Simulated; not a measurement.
# HgS: stress in a strained cell

Aim: deform HgS (zz strain of +2 %) and compute stress, forces and field gradients with LAPW, PAW and all-electron datasets made for the crystal.

Computed with an electronic-structure code (DFT PBEsol, scalar-relativistic, unless a step's input says otherwise).

**1. The structure to begin with**

Symmetry: F-43m, No. 216, cubic system. The conventional cell has a = 5.858 Å, b = 5.858 Å, c = 5.858 Å, α = 90.00°, β = 90.00°, γ = 90.00°. Hg (site symmetry -43m) has 4 S at 2.54 Å as nearest neighbours. S (site symmetry -43m) has 4 Hg at 2.54 Å as nearest neighbours.

Structure file:

```cif
data_structure
_symmetry_space_group_name_H-M 'F-43m'
_symmetry_Int_Tables_number 216
_cell_length_a 5.8580
_cell_length_b 5.8580
_cell_length_c 5.8580
_cell_angle_alpha 90.000
_cell_angle_beta 90.000
_cell_angle_gamma 90.000
_cell_volume 201.02
loop_
_atom_site_label
_atom_site_type_symbol
_atom_site_symmetry_multiplicity
_atom_site_Wyckoff_symbol
_atom_site_fract_x
_atom_site_fract_y
_atom_site_fract_z
_atom_site_occupancy
Hg1 Hg 4 a 0.00000 0.00000 0.00000 1
S1 S 4 c 0.25000 0.25000 0.25000 1
```

The file gives the conventional cell by its symmetry; the runs use the cell typed in the input.

Atoms are numbered in the order of the input: Hg1, S2.

**2. The deformed structure**

Space group F-43m before, I-4m2 after.

**3. All-electron LAPW**

Contents of input.yaml:

```yaml
crystal:
  lattice:
    - [0.0, 2.929, 2.98758]
    - [2.929, 0.0, 2.98758]
    - [2.929, 2.929, 0.0]
  atoms:
    - { symbol: Hg, position: [0.0, 0.0, 0.0] }
    - { symbol: S, position: [0.75, 0.75, 0.75] }
kpoints:
  mp_grid: { grid: [8, 8, 8] }
  band_path:
    path:
      - [0.0, 0.0, 0.0]
      - [0.5, 0.0, 0.5]
      - [0.75, 0.25, 0.5]
      - [0.5, 0.5, 0.5]
      - [0.0, 0.0, 0.0]
      - [0.5, 0.5, 0.0]
      - [0.6298539023, 0.6298539023, 0.2597078047]
      - [0.3701460977, 0.3701460977, 0.7402921953]
      - [0.0, 0.0, 0.0]
    npoints: 5
scf:
  occupations: { method: fermi_dirac, width: 0.02 }
hamiltonian:
  xc: pbesol
  pseudopotentials: { kind: all_electron, lapw: { basis_error: 0.001 } }
output:
  forces: true
  stress: true
  eigenvalues: true
```

Run with:

```bash
> dft run input.yaml --threads 1 --pin off --max-ram 3072MiB --backend cpu --events-out ev --progress --plain --runs-dir out
```

The log of the run, cut to the lines that bear on the results:

```text
LAPW: plane waves up to 8.012 Å⁻¹, error target 1.0e-3 eV per atom; small_component_spin mean_spin; S in spheres of 1.101 Å, 14 of its electrons in bands, Dirac shells []; Hg in spheres of 1.453 Å, 44 of its electrons in bands, Dirac shells []
[...]
Pseudopotentials: kind: all_electron
Pseudopotential: Hg, LAPW, valence charge 44, Koelling and Harmon's equation, gaussian nucleus
Pseudopotential: S, LAPW, valence charge 14, Koelling and Harmon's equation, gaussian nucleus
Functional definition: PBEsol
[...]
Crystal: 2 atoms, lattice volume = 51.261 Å³
Basis set: ecut = 244.57402642353773 eV, 443 PW (Γ), exchange–correlation at level 2
Bands: 35, of which v1, the nominal top of the filled ones, is band 29 counted from 1 (28 counted from 0)
Symmetry: 8 space group operations
Space group: I-4m2 (ITA 119), of the structure as read, at distance tolerance 3.7e-5 Å
k-points: 59 of 512 (time reversal used)
[...]
SCF iter   1: F=—  HF=-544530.747188 eV  |F-HF|=—  |Δ(HF+E_count)|=         —  Δρ=3.16e-2  dr2=9.95e-1  ethr=1.71e-3  ⟨swp⟩=2.0  Hψ=12739  notcnv=0
[...]
the basis was enlarged: its passes take 87.5 KiB over the memory plan, 1 of 1 planned eigensolver slots
[...]
SCF iter   7: F=-544530.314658 eV  HF=-544530.314658 eV  |F-HF|=2.67e-8  |Δ(HF+E_count)|=   1.60e-7  Δρ=6.15e-6  dr2=1.31e-8  ethr=4.84e-10  ⟨swp⟩=3.0  Hψ=6188  notcnv=0
[...]
NSCF: frozen V_eff on 41 k-points
SCF converged after 7 iterations
Free energy (F): -544530.314658 eV
[...]
E sigma→0 (E₀):  -544530.314596 eV
Entropy (-TS):   -0.000124 eV (-0.062 meV/atom)
Fermi energy:    9.636667 eV
[...]
--- Forces (eV/Å), atoms counted from 1 ---
  atom   1  Hg     0.00000000     0.00000000     0.00000000
  atom   2  S     -0.00000000     0.00000000     0.00000000
[...]
--- Stress (GPa, compression-positive) ---
       -0.498681      -0.000000       0.000000
       -0.000000      -0.498681       0.000000
        0.000000       0.000000      -0.835276
  P = ⅓ Tr σ = -0.6109 GPa (-6.109 kbar)
--- Band table (eV; the first three rows and the last of 59) ---
[...]
```

Run time: 25 s. Hardware: 1 thread of Intel Xeon Platinum 8488C (Sapphire Rapids), shared host; peak memory 0.4 GiB.

Read from it: pressure -0.61 GPa; no gap.

**4. Frozen-core PAW**

Contents of input.yaml:

```yaml
crystal:
  lattice:
    - [0.0, 2.929, 2.98758]
    - [2.929, 0.0, 2.98758]
    - [2.929, 2.929, 0.0]
  atoms:
    - { symbol: Hg, position: [0.0, 0.0, 0.0] }
    - { symbol: S, position: [0.75, 0.75, 0.75] }
kpoints:
  mp_grid: { grid: [8, 8, 8] }
scf:
  occupations: { method: fermi_dirac, width: 0.02 }
hamiltonian:
  xc: pbesol
  pseudopotentials: { kind: paw }
output:
  forces: true
  stress: true
  eigenvalues: true
  efg: { contact_densities: true }
```

Run with:

```bash
> dft run input.yaml --threads 1 --pin off --max-ram 3072MiB --backend cpu --events-out ev --progress --plain --runs-dir out
```

The log of the run, cut to the lines that bear on the results:

```text
Hg: output.efg is read without spin–orbit coupling, which moves field gradients at and beside such atoms by some per cent and up to a factor of two; PAW files take it under magnetization.noncollinear and magnetization.spin_orbit
[...]
Pseudopotentials: kind: paw
Pseudopotential: Hg, paw, valence charge 20, recommended cutoff 420 eV (normal)
Pseudopotential: S, paw, valence charge 6, recommended cutoff 420 eV (normal)
Functional definition: PBEsol
[...]
Crystal: 2 atoms, lattice volume = 51.261 Å³
Basis set: ecut = 420 eV, 965 PW (Γ), exchange–correlation on 60×60×60 points (8 copies of the dense FFT grid, shifted against one another)
Bands: 17, of which v1, the nominal top of the filled ones, is band 13 counted from 1 (12 counted from 0)
Symmetry: 8 space group operations
Space group: I-4m2 (ITA 119), of the structure as read, at distance tolerance 3.7e-5 Å
[...]
  atom   1  Hg    -0.00000000     0.00000000     0.00000000
  atom   2  S      0.00000000    -0.00000000     0.00000000
[...]
--- Stress (GPa, compression-positive) ---
       -0.519139      -0.000000       0.000000
       -0.000000      -0.519139       0.000000
        0.000000       0.000000      -0.856432
  P = ⅓ Tr σ = -0.6316 GPa (-6.316 kbar)
--- PAW observables at the nuclei: V_zz in 10²¹ V/m², potentials from the cell's mean, atoms counted from 1 ---
  atom   1  Hg V_zz =    -1.231161   η = 0.0000   by run symmetry: allowed
            electrostatic potential = -16788.259711 V   contact ρ = 14111428.158875 e/Å³
  atom   2  S  V_zz =    +0.332110   η = 0.0000   by run symmetry: allowed
            electrostatic potential = -1634.355602 V   contact ρ = 19703.052613 e/Å³
--- Band table (eV; the first three rows and the last of 59) ---
  k-point 0: bands = ["-106.3600", "-54.7758", "-54.7758", "-54.7750", "-5.2757", "0.8558", "0.8698", "0.8698", "1.7266", "1.7497", "7.2631", "7.7986", "7.8625", "7.8625", "13.7762", "13.7856", "13.7856"]
[...]
```

It took 4.5 s on 1 thread of Intel Xeon Platinum 8488C (Sapphire Rapids), shared host; peak memory 0.44 GiB.

This run gives: pressure -0.63 GPa; no gap; Vzz Hg1 -1.23 (η = 0.00), S2 0.33 (η = 0.00) (10²¹ V/m²).

**5. All-electron PAW on datasets made for the crystal**

Edit input.yaml of step 4 so:

```diff
@@ -14,3 +14,3 @@
   xc: pbesol
-  pseudopotentials: { kind: paw }
+  pseudopotentials: { kind: all_electron, datasets: crystal }
 output:
```

Run with:

```bash
> dft run input.yaml --threads 1 --pin off --max-ram 3072MiB --backend cpu --events-out ev --progress --plain --runs-dir out
```

The log of the run, cut to the lines that bear on the results:

```text
[...]
Hg: output.efg is read without spin–orbit coupling, which moves field gradients at and beside such atoms by some per cent and up to a factor of two; PAW files take it under magnetization.noncollinear and magnetization.spin_orbit
[...]
Pseudopotentials: kind: all_electron
Pseudopotential: Hg, paw, valence charge 20, recommended cutoff 260 eV (normal), Koelling and Harmon's equation, gaussian nucleus
Pseudopotential: S, paw, valence charge 6, recommended cutoff 260 eV (normal), Koelling and Harmon's equation, gaussian nucleus
Functional definition: PBEsol
[...]
Crystal: 2 atoms, lattice volume = 51.261 Å³
Basis set: ecut = 260 eV, 531 PW (Γ), exchange–correlation on 48×48×48 points (8 copies of the dense FFT grid, shifted against one another)
Bands: 13, of which v1, the nominal top of the filled ones, is band 9 counted from 1 (8 counted from 0)
Symmetry: 8 space group operations
[...]
  atom   1  Hg     0.00000000     0.00000000    -0.00000000
  atom   2  S      0.00000000    -0.00000000     0.00000000
[...]
--- Stress (GPa, compression-positive) ---
       -0.500425       0.000000       0.000000
       -0.000000      -0.500425       0.000000
        0.000000       0.000000      -0.836933
  P = ⅓ Tr σ = -0.6126 GPa (-6.126 kbar)
  It holds what live shells' own plane waves past their cutoff add
--- PAW observables at the nuclei: V_zz in 10²¹ V/m², potentials from the cell's mean, atoms counted from 1 ---
  atom   1  Hg V_zz =    -1.213963   η = 0.0000   by run symmetry: allowed
            electrostatic potential = -16785.088447 V   contact ρ = 14102455.668072 e/Å³
  atom   2  S  V_zz =    +0.333651   η = 0.0000   by run symmetry: allowed
            electrostatic potential = -1632.952481 V   contact ρ = 19720.992998 e/Å³
--- Band table (eV; the first three rows and the last of 59) ---
  k-point 0: bands = ["-3.5020", "2.6283", "2.6422", "2.6422", "3.4987", "3.5220", "9.0365", "9.5713", "9.6350", "9.6350", "15.5497"]
[...]
```

It took 8.6 s on 1 thread of Intel Xeon Platinum 8488C (Sapphire Rapids), shared host; peak memory 0.61 GiB.

Result: pressure -0.61 GPa; no gap; Vzz Hg1 -1.21 (η = 0.00), S2 0.33 (η = 0.00) (10²¹ V/m²).

**6. Side by side**

Stress (GPa, compression positive):

| method | xx | yy | zz | yz | xz | xy |
| --- | --- | --- | --- | --- | --- | --- |
| LAPW | -0.50 | -0.50 | -0.84 | 0.00 | 0.00 | 0.00 |
| PAW | -0.52 | -0.52 | -0.86 | 0.00 | 0.00 | 0.00 |
| crystal datasets | -0.50 | -0.50 | -0.84 | 0.00 | 0.00 | 0.00 |

| method | pressure (GPa) | Vzz Hg1 (10²¹ V/m²) | Vzz S2 (10²¹ V/m²) | SCF cycles, all passes |
| --- | --- | --- | --- | --- |
| LAPW | -0.61 | – | – | 7 |
| PAW | -0.63 | -1.23 | 0.33 | 6 |
| crystal datasets | -0.61 | -1.21 | 0.33 | 8 |

**7. What came out**

```
                                 quantity                                              value
                                 pressure  LAPW -0.61, PAW -0.63, crystal datasets -0.61 GPa
largest shear or deviatoric stress (LAPW)                                           0.22 GPa
```

In words: The largest part of the stress beyond the pressure is 0.22 GPa in size, in the zz component; the atoms are carried along and not relaxed. No run of the undeformed cell stands beside it, so the pressure holds what the given cell had before the change. PAW: stress within 0.02 GPa of LAPW. Crystal datasets: stress within 0.01 GPa of LAPW. Spin-orbit coupling is left out, though the cell holds Hg; in elements this heavy it can shift bands and gaps by tenths of an eV.
